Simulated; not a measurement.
# NbH2: stress in a strained cell

NbH2 is deformed so: zz strain of +2 %. What stress and forces result, by LAPW, PAW and all-electron datasets made for the crystal?

Computed with an electronic-structure code (DFT LDA, scalar-relativistic, unless a step's input says otherwise).

## 1. The structure to begin with

It takes space group Fm-3m (No. 225, cubic). The conventional cell has a = 4.563 Å, b = 4.563 Å, c = 4.563 Å, α = 90.00°, β = 90.00°, γ = 90.00°. Around Nb (site symmetry m-3m) lie 8 H at 1.98 Å. H (site symmetry -43m) is surrounded by 4 Nb at 1.98 Å.

Structure file:

```cif
data_structure
_symmetry_space_group_name_H-M 'P 1'
_symmetry_Int_Tables_number 1
_cell_length_a 3.2265
_cell_length_b 3.2265
_cell_length_c 3.2265
_cell_angle_alpha 60.000
_cell_angle_beta 60.000
_cell_angle_gamma 60.000
_cell_volume 23.75
loop_
_atom_site_label
_atom_site_type_symbol
_atom_site_fract_x
_atom_site_fract_y
_atom_site_fract_z
_atom_site_occupancy
Nb1 Nb 0.00000 0.00000 0.00000 1
H1 H 0.25000 0.25000 0.25000 1
H2 H 0.75000 0.75000 0.75000 1
```

Atoms are numbered in the order of the input: Nb1, H2, H3.

## 2. After the deformation

Space group Fm-3m before, I4/mmm after.

## 3. Full-potential LAPW

The input, input.yaml:

```yaml
crystal:
  lattice:
    - [0.0, 2.2815, 2.32713]
    - [2.2815, 0.0, 2.32713]
    - [2.2815, 2.2815, 0.0]
  atoms:
    - { symbol: Nb, position: [0.0, 0.0, 0.0] }
    - { symbol: H, position: [0.25, 0.25, 0.25] }
    - { symbol: H, position: [0.75, 0.75, 0.75] }
kpoints:
  mp_grid: { grid: [15, 15, 15] }
  band_path:
    path:
      - [0.0, 0.0, 0.0]
      - [0.0, 0.5, 0.5]
      - [0.25, 0.75, 0.5]
      - [0.0, 0.5, 0.0]
      - [0.0, 0.0, 0.0]
      - [0.5, 0.5, 0.0]
      - [0.3701460977, 0.6298539023, 0.0]
      - [-0.3701460977, 0.3701460977, 0.0]
      - [0.0, 0.0, 0.0]
    npoints: 5
scf:
  occupations: { method: fermi_dirac, width: 0.03 }
hamiltonian:
  xc: lda
  pseudopotentials: { kind: all_electron, lapw: { basis_error: 0.001 } }
output:
  forces: true
  stress: true
  eigenvalues: true
```

Launch:

```sh
> dft run input.yaml --threads 1 --pin off --max-ram 4096MiB --backend cpu --events-out ev --progress --plain --runs-dir out
```

Standard output:

```text
LAPW: plane waves up to 8.408 Å⁻¹, error target 1.0e-3 eV per atom; small_component_spin mean_spin; H in spheres of 0.685 Å, 1 of its electrons in bands, Dirac shells []; Nb in spheres of 1.304 Å, 31 of its electrons in bands, Dirac shells []
Engine: dft
Pseudopotentials: kind: all_electron
Pseudopotential: Nb, LAPW, valence charge 31, Koelling and Harmon's equation, gaussian nucleus
Pseudopotential: H, LAPW, valence charge 1, Koelling and Harmon's equation, gaussian nucleus
Functional definition: SPW92
  exchange = slater_x
  correlation = pw_c
Crystal: 3 atoms, lattice volume = 24.227 Å³
Basis set: ecut = 269.3720448371375 eV, 259 PW (Γ), exchange–correlation at level 2
Bands: 21, of which v1, the nominal top of the filled ones, is band 17 counted from 1 (16 counted from 0)
Symmetry: 16 space group operations
Space group: I4/mmm (ITA 139), of the structure as read, at distance tolerance 2.9e-5 Å
k-points: 288 of 3375
Non-local potential: Nb, projectors of the file, none
Non-local potential: H, projectors of the file, none
Initial density: superposition of atomic densities (chi_scale 0.1, normalization cell, long waves kept (reshape's long-wave potential 0.00 eV rms))
Initial wavefunctions: plane waves of lowest kinetic energy (no species holds an atomic orbital)
Functional: x = slater, c = lda
iter 1 solved again at ethr=6.09e-3 eV; its pass at ethr=1.00e-1 eV (dr2=2.01e0 eV) is discarded
SCF iter   1: F=—  HF=-103869.794968 eV  |F-HF|=—  |Δ(HF+E_count)|=         —  Δρ=9.15e-2  dr2=2.01e0  ethr=6.09e-3  ⟨swp⟩=2.0  Hψ=39392  notcnv=0
preconditioner: auto → Kerker (q_TF=auto, 2.873 Å⁻¹)  [metal: Δε(μ)=0.025 eV  Ē_g=9.398 eV  σ=0.030 eV  W_gap=0.20  n_scr=14 (ndim 8)  ℏωp=20.0 eV  f_vac=0.000  D(μ)=0.98/eV (n_scr^D=10)]
SCF iter   2: F=—  HF=-103868.554537 eV  |F-HF|=—  |Δ(HF+E_count)|=    1.24e0  Δρ=4.26e-2  dr2=4.79e-1  ethr=6.09e-3  ⟨swp⟩=2.5  Hψ=17530  notcnv=0
SCF iter   3: F=—  HF=-103868.403439 eV  |F-HF|=—  |Δ(HF+E_count)|=   1.51e-1  Δρ=2.02e-2  dr2=1.19e-1  ethr=1.45e-3  ⟨swp⟩=2.2  Hψ=17821  notcnv=0
iter 4 solved again at ethr=2.41e-5 eV; its pass at ethr=3.61e-4 eV (dr2=7.94e-3 eV) is discarded
SCF iter   4: F=—  HF=-103868.385167 eV  |F-HF|=—  |Δ(HF+E_count)|=   1.83e-2  Δρ=5.16e-3  dr2=7.96e-3  ethr=2.41e-5  ⟨swp⟩=2.0  Hψ=30458  notcnv=0
SCF iter   5: F=—  HF=-103868.384495 eV  |F-HF|=—  |Δ(HF+E_count)|=   6.72e-4  Δρ=1.47e-3  dr2=5.52e-4  ethr=2.41e-5  ⟨swp⟩=2.0  Hψ=17539  notcnv=0
SCF iter   6: F=—  HF=-103868.384457 eV  |F-HF|=—  |Δ(HF+E_count)|=   3.75e-5  Δρ=5.79e-4  dr2=9.35e-5  ethr=1.67e-6  ⟨swp⟩=2.0  Hψ=17480  notcnv=0
SCF iter   7: F=—  HF=-103868.384444 eV  |F-HF|=—  |Δ(HF+E_count)|=   1.36e-5  Δρ=9.58e-5  dr2=2.74e-6  ethr=2.83e-7  ⟨swp⟩=2.0  Hψ=17480  notcnv=0
SCF iter   8: F=—  HF=-103868.384443 eV  |F-HF|=—  |Δ(HF+E_count)|=   6.42e-7  Δρ=2.84e-5  dr2=2.03e-7  ethr=8.30e-9  ⟨swp⟩=3.0  Hψ=18057  notcnv=0
SCF iter   9: F=-103868.384443 eV  HF=-103868.384443 eV  |F-HF|=3.20e-10  |Δ(HF+E_count)|=   8.91e-8  Δρ=3.63e-6  dr2=2.31e-9  ethr=6.16e-10  ⟨swp⟩=2.0  Hψ=17480  notcnv=0
SCF 1 converged in 9 iterations: F = -103868.384443 eV  dr2 = 2.31e-9
NSCF: frozen V_eff on 41 k-points
SCF converged after 9 iterations
Free energy (F): -103868.384443 eV
Harris-Foulkes:  -103868.384443 eV  (|F-HF|=3.20e-10)
Internal energy: -103868.381268 eV  (E = F + TS)
E sigma→0 (E₀):  -103868.382856 eV
Entropy (-TS):   -0.003175 eV (-1.058 meV/atom)
Fermi energy:    16.144177 eV
--- Per-component energies (eV) ---
  E_band       = -4658.524176
  E_kinetic    = 107420.705014
  E_xc         = -3148.355106
  E_electrostatic = -208140.731176  (all electrons and nuclei)
  E_smearing   = -0.003175  (= −TS)
  E_closure    = 0.000000  (closes the sum)
  E_atoms      = -103849.164357  (free atoms, spherical and without spin; not in F)
  Σ components = -103868.384443   (vs F -103868.384443, Δ=0.00e0)
  Basis errors (estimates in eV, not in F): energy 4.7e-4 per atom: plane waves 4.3e-4 (2.7e-4 summed), levels above the bands 1.8e-118, relativity 3.7e-9, radial functions 4.5e-5, core shells 1.0e-12; eigenvalues (radial functions only) 1.0e-5; not estimated: angular momenta, meshes, grids; target (lapw.basis_error) 1.0e-3; muffin-tin radii H 0.685 Å, Nb 1.304 Å
--- Forces (eV/Å), atoms counted from 1 ---
  atom   1  Nb     0.00000000     0.00000000    -0.00000000
  atom   2  H     -0.00000000     0.00000000     0.00000000
  atom   3  H      0.00000000     0.00000000     0.00000000
  max |Σ_I F_I| component: 1.97e-31 eV/Å
--- Stress (GPa, compression-positive) ---
      -10.417046       0.000000       0.000000
        0.000000     -10.417046       0.000000
        0.000000       0.000000     -13.169321
  P = ⅓ Tr σ = -11.3345 GPa (-113.345 kbar)
--- Band table (eV; the first three rows and the last of 288) ---
  k-point 0: bands = ["-418.3460", "-326.9641", "-326.9641", "-326.9614", "-177.2168", "-177.2162", "-177.2162", "-177.2102", "-177.2064", "-39.1242", "-14.9736", "-14.9616", "-14.9616", "5.6185", "14.7108", "14.8502", "14.8502", "15.1673", "17.2298", "17.4739", "28.4493"]
  k-point 1: bands = ["-418.3460", "-326.9641", "-326.9641", "-326.9614", "-177.2168", "-177.2162", "-177.2162", "-177.2102", "-177.2064", "-39.1208", "-14.9961", "-14.9723", "-14.9648", "5.7381", "13.6867", "14.8166", "14.9117", "16.4308", "17.1841", "17.4188", "27.3035"]
  k-point 2: bands = ["-418.3460", "-326.9641", "-326.9641", "-326.9614", "-177.2168", "-177.2162", "-177.2162", "-177.2102", "-177.2064", "-39.1113", "-15.0770", "-14.9845", "-14.9739", "6.0798", "12.5963", "14.9680", "15.0710", "17.0958", "17.3000", "17.9375", "26.0251"]
  k-point 287: bands = ["-418.3460", "-326.9641", "-326.9641", "-326.9614", "-177.2168", "-177.2162", "-177.2162", "-177.2102", "-177.2064", "-39.0236", "-15.5918", "-15.1789", "-15.1614", "8.9531", "11.0090", "11.9777", "18.6898", "18.8526", "19.0408", "22.6790", "23.5499"]
```

Wall time 29 s (1 thread of Intel Xeon Platinum 8488C (Sapphire Rapids), shared host); peak memory 0.65 GiB.

In short: pressure -11.33 GPa; no gap.

## 4. PAW on the default files

The input, input.yaml:

```yaml
crystal:
  lattice:
    - [0.0, 2.2815, 2.32713]
    - [2.2815, 0.0, 2.32713]
    - [2.2815, 2.2815, 0.0]
  atoms:
    - { symbol: Nb, position: [0.0, 0.0, 0.0] }
    - { symbol: H, position: [0.25, 0.25, 0.25] }
    - { symbol: H, position: [0.75, 0.75, 0.75] }
kpoints:
  mp_grid: { grid: [15, 15, 15] }
scf:
  occupations: { method: fermi_dirac, width: 0.03 }
hamiltonian:
  xc: lda
  pseudopotentials: { kind: paw }
output:
  forces: true
  stress: true
  eigenvalues: true
  efg: { contact_densities: true }
  write_density: true
  write_potential: true
  elf: true
  volumetric_format: npy
```

Launch:

```sh
> dft run input.yaml --threads 1 --pin off --max-ram 4096MiB --backend cpu --events-out ev --progress --plain --runs-dir out
```

Standard output:

```text
Nb: output.efg is read without spin–orbit coupling, which moves field gradients at and beside such atoms by some per cent and up to a factor of two; PAW files take it under magnetization.noncollinear and magnetization.spin_orbit
Engine: dft
Pseudopotentials: kind: paw
Pseudopotential: Nb, paw, valence charge 13, recommended cutoff 420 eV (normal)
Pseudopotential: H, paw, valence charge 1, recommended cutoff 420 eV (normal)
Functional definition: SPW92
  exchange = slater_x
  correlation = pw_c
Crystal: 3 atoms, lattice volume = 24.227 Å³
Basis set: ecut = 420 eV, 491 PW (Γ)
Bands: 12, of which v1, the nominal top of the filled ones, is band 8 counted from 1 (7 counted from 0)
Symmetry: 16 space group operations
Space group: I4/mmm (ITA 139), of the structure as read, at distance tolerance 2.9e-5 Å
k-points: 288 of 3375
Non-local potential: Nb, projectors of the file, l = 0: 3, l = 1: 2, l = 2: 2, l = 3: 1
Non-local potential: H, projectors of the file, l = 0: 2, l = 1: 1
PAW form: soft (Blöchl's): semilocal exchange-correlation on the pseudo side does not see the compensation charge
PAW frozen core: Nb, regenerated for the run's functional, and the local potential with it (the file was generated under x = pbe(κ = 0.804, μ = 0.2195149727645171), c = pbe(β = 0.06672455060314922))
PAW one-centre angular grid: Nb, 590 points (default); XC on 64 Gauss nodes
PAW one-centre angular grid: H, 110 points (default); XC on 64 Gauss nodes
Initial density: superposition of atomic densities (neutral atoms: chi_scale 0, normalization atom), corrected by the library's trained network
Initial wavefunctions: pseudopotential atomic-orbital guess
Functional: x = slater, c = lda
SCF iter   1: F=—  HF=-4474.819410 eV  |F-HF|=—  |Δ(HF+E_count)|=         —  Δρ=1.07e-2  dr2=1.73e-2  ethr=1.77e-3  ⟨swp⟩=5.9  Hψ=19419  notcnv=0
preconditioner: auto → none  [metal: Δε(μ)=0.011 eV  Ē_g=8.535 eV  σ=0.030 eV  W_gap=0.09  n_scr=8 (ndim 8)  ℏωp=20.0 eV  f_vac=0.000  D(μ)=1.12/eV (n_scr^D=14)  sad-step TF]
SCF iter   2: F=—  HF=-4474.814954 eV  |F-HF|=—  |Δ(HF+E_count)|=   4.46e-3  Δρ=5.60e-3  dr2=4.65e-3  ethr=1.15e-4  ⟨swp⟩=2.0  Hψ=6446  notcnv=0  defer=33
SCF iter   3: F=—  HF=-4474.813355 eV  |F-HF|=—  |Δ(HF+E_count)|=   1.60e-3  Δρ=3.39e-4  dr2=2.78e-5  ethr=3.10e-5  ⟨swp⟩=2.0  Hψ=5320  notcnv=0  defer=43
SCF iter   4: F=—  HF=-4474.813352 eV  |F-HF|=—  |Δ(HF+E_count)|=   2.92e-6  Δρ=1.42e-4  dr2=2.68e-6  ethr=1.86e-7  ⟨swp⟩=2.4  Hψ=5380  notcnv=0  defer=43
iter 5 did not close the SCF: its close was put off for the readings that it lacked (scf_convergence_deferred on its scf_iter line)
SCF iter   5: F=-4474.813352 eV  HF=-4474.813352 eV  |F-HF|=6.81e-9  |Δ(HF+E_count)|=   1.79e-7  Δρ=2.61e-5  dr2=5.48e-8  ethr=1.79e-8  ⟨swp⟩=2.1  Hψ=5062  notcnv=0  defer=43
SCF iter   6: F=-4474.813352 eV  HF=-4474.813352 eV  |F-HF|=2.49e-10  |Δ(HF+E_count)|=   1.78e-8  Δρ=6.95e-6  dr2=3.16e-9  ethr=3.66e-10  ⟨swp⟩=5.7  Hψ=18420  notcnv=0
SCF 1 converged in 6 iterations: F = -4474.813352 eV  dr2 = 3.16e-9
SCF converged after 6 iterations
Free energy (F): -4474.813352 eV
Harris-Foulkes:  -4474.813352 eV  (|F-HF|=2.49e-10)
Internal energy: -4474.810175 eV  (E = F + TS)
E sigma→0 (E₀):  -4474.811764 eV
Entropy (-TS):   -0.003177 eV (-1.059 meV/atom)
Fermi energy:    14.546037 eV
--- Per-component energies (eV) ---
  E_band       = -111.952466
  E_kinetic    = 422.022111
  E_local      = -822.973766  (includes V_loc(G=0)·N_el)
  E_nonlocal   = 126.832028
  E_hartree    = 255.101017
  E_xc         = -192.554786
  E_vxc        = -236.332585  (∫ρ·V_xc dr)
  E_paw        = -2965.930665  (= ΣΔE_a)
  E_vpaw       = -111.699642  (= ΣTr[D̂ρ^β])
  E_aug_tail   = -0.002345  (compensation charges beyond the density's cutoff)
  E_ewald      = -1297.729465
  E_core_change = 0.425694  (= ΣΔE_core)
  E_smearing   = -0.003177  (= −TS)
  E_closure    = 0.000000  (closes the sum)
  Σ components = -4474.813352   (vs F -4474.813352, Δ=0.00e0)
--- Forces (eV/Å), atoms counted from 1 ---
  atom   1  Nb     0.00000000     0.00000000     0.00000000
  atom   2  H      0.00000000    -0.00000000     0.00000000
  atom   3  H      0.00000000    -0.00000000     0.00000000
  max |Σ_I F_I| component: 1.30e-18 eV/Å
--- Stress (GPa, compression-positive) ---
      -10.378880       0.000000       0.000000
        0.000000     -10.378880       0.000000
        0.000000       0.000000     -13.131807
  P = ⅓ Tr σ = -11.2965 GPa (-112.965 kbar)
--- PAW observables at the nuclei: V_zz in 10²¹ V/m², potentials from the cell's mean, atoms counted from 1 ---
  atom   1  Nb V_zz =    +0.175381   η = 0.0000   by run symmetry: allowed
            electrostatic potential = -6140.483688 V   contact ρ = 538556.602109 e/Å³
  atom   2  H  V_zz =    +0.015472   η = 0.0000   by run symmetry: allowed
            electrostatic potential = -48.602788 V   contact ρ = 2.768151 e/Å³
  atom   3  H  V_zz =    +0.015472   η = 0.0000   by run symmetry: allowed
            electrostatic potential = -48.602788 V   contact ρ = 2.768151 e/Å³
--- Band table (eV; the first three rows and the last of 288) ---
  k-point 0: bands = ["-40.7280", "-16.5812", "-16.5691", "-16.5691", "4.0200", "13.1135", "13.2529", "13.2529", "13.5736", "15.6300", "15.8741", "26.8428"]
  k-point 1: bands = ["-40.7246", "-16.6036", "-16.5799", "-16.5723", "4.1397", "12.0907", "13.2193", "13.3144", "14.8354", "15.5844", "15.8191", "25.7019"]
  k-point 2: bands = ["-40.7151", "-16.6844", "-16.5920", "-16.5814", "4.4815", "11.0003", "13.3706", "13.4736", "15.4963", "15.7004", "16.3413", "24.4250"]
  k-point 287: bands = ["-40.6273", "-17.1985", "-16.7861", "-16.7685", "7.3564", "9.4115", "10.3813", "17.0903", "17.2525", "17.4406", "21.0827", "21.9531"]
```

Run time: 5.4 s. Hardware: 1 thread of Intel Xeon Platinum 8488C (Sapphire Rapids), shared host; peak memory 0.41 GiB.

Read from it: pressure -11.30 GPa; no gap; Vzz Nb1 0.18 (η = 0.00), H2 0.02 (η = 0.00) (10²¹ V/m²).

The fields are shown in the conventional cell of this run's space group, carried over from its grid by interpolation.

Density in a lattice plane of the grid's cell (edges 3.23 and 4.65 Å, at 0.000 of the third edge), which holds Nb and H.

Ten even steps from ' ' (0.09 e/Å³) to '@' (5.11 e/Å³):
```
@@@@@@++::              ::++@@@@
%%%%**--..              ..--**%%
====--..        ..        ..--==
......      ....::....      ....
            ..::--::..          
              ..::..            
                ..              
                                
                                
                                
                                
                                
                ..              
              ..::..            
            ..::--::..          
......      ....::....      ....
====--..        ..        ..--==
%%%%**--..              ..--**%%
@@@@@@++::              ::++@@@@
%%@@@@**::              ::**@@@@
```
Columns run along the first of these edges and rows up along the second, over one cell in 16 and 20 even steps from the bottom left corner. Atoms in the plane (fractional): Nb at (0.00, 0.00), H at (0.50, 0.75), H at (0.50, 0.25).

ELF in the same plane.

Values, 12 rows by 8 columns:
```
0.66 0.77 0.42 0.22 0.50 0.22 0.42 0.77
0.69 0.50 0.19 0.68 0.95 0.68 0.19 0.50
0.18 0.15 0.35 0.94 0.99 0.94 0.35 0.15
0.19 0.23 0.44 0.83 0.95 0.83 0.44 0.23
0.23 0.25 0.31 0.43 0.50 0.43 0.31 0.25
0.23 0.24 0.26 0.28 0.28 0.28 0.26 0.24
0.23 0.25 0.31 0.43 0.50 0.43 0.31 0.25
0.19 0.23 0.44 0.83 0.95 0.83 0.44 0.23
0.18 0.15 0.35 0.94 0.99 0.94 0.35 0.15
0.69 0.50 0.19 0.68 0.95 0.68 0.19 0.50
0.66 0.77 0.42 0.22 0.50 0.22 0.42 0.77
0.05 0.68 0.60 0.17 0.28 0.17 0.60 0.68
```
Columns run along the first of these edges and rows up along the second, over one cell in 8 and 12 even steps from the bottom left corner. Atoms in the plane (fractional): Nb at (0.00, 0.00), H at (0.50, 0.75), H at (0.50, 0.25).

Both are smooth fields of the valence electrons: close to the nuclei they are not physical.

The highest ELF values outside the cores: 0.99 at H.

(Continued in part 2 of 2.)
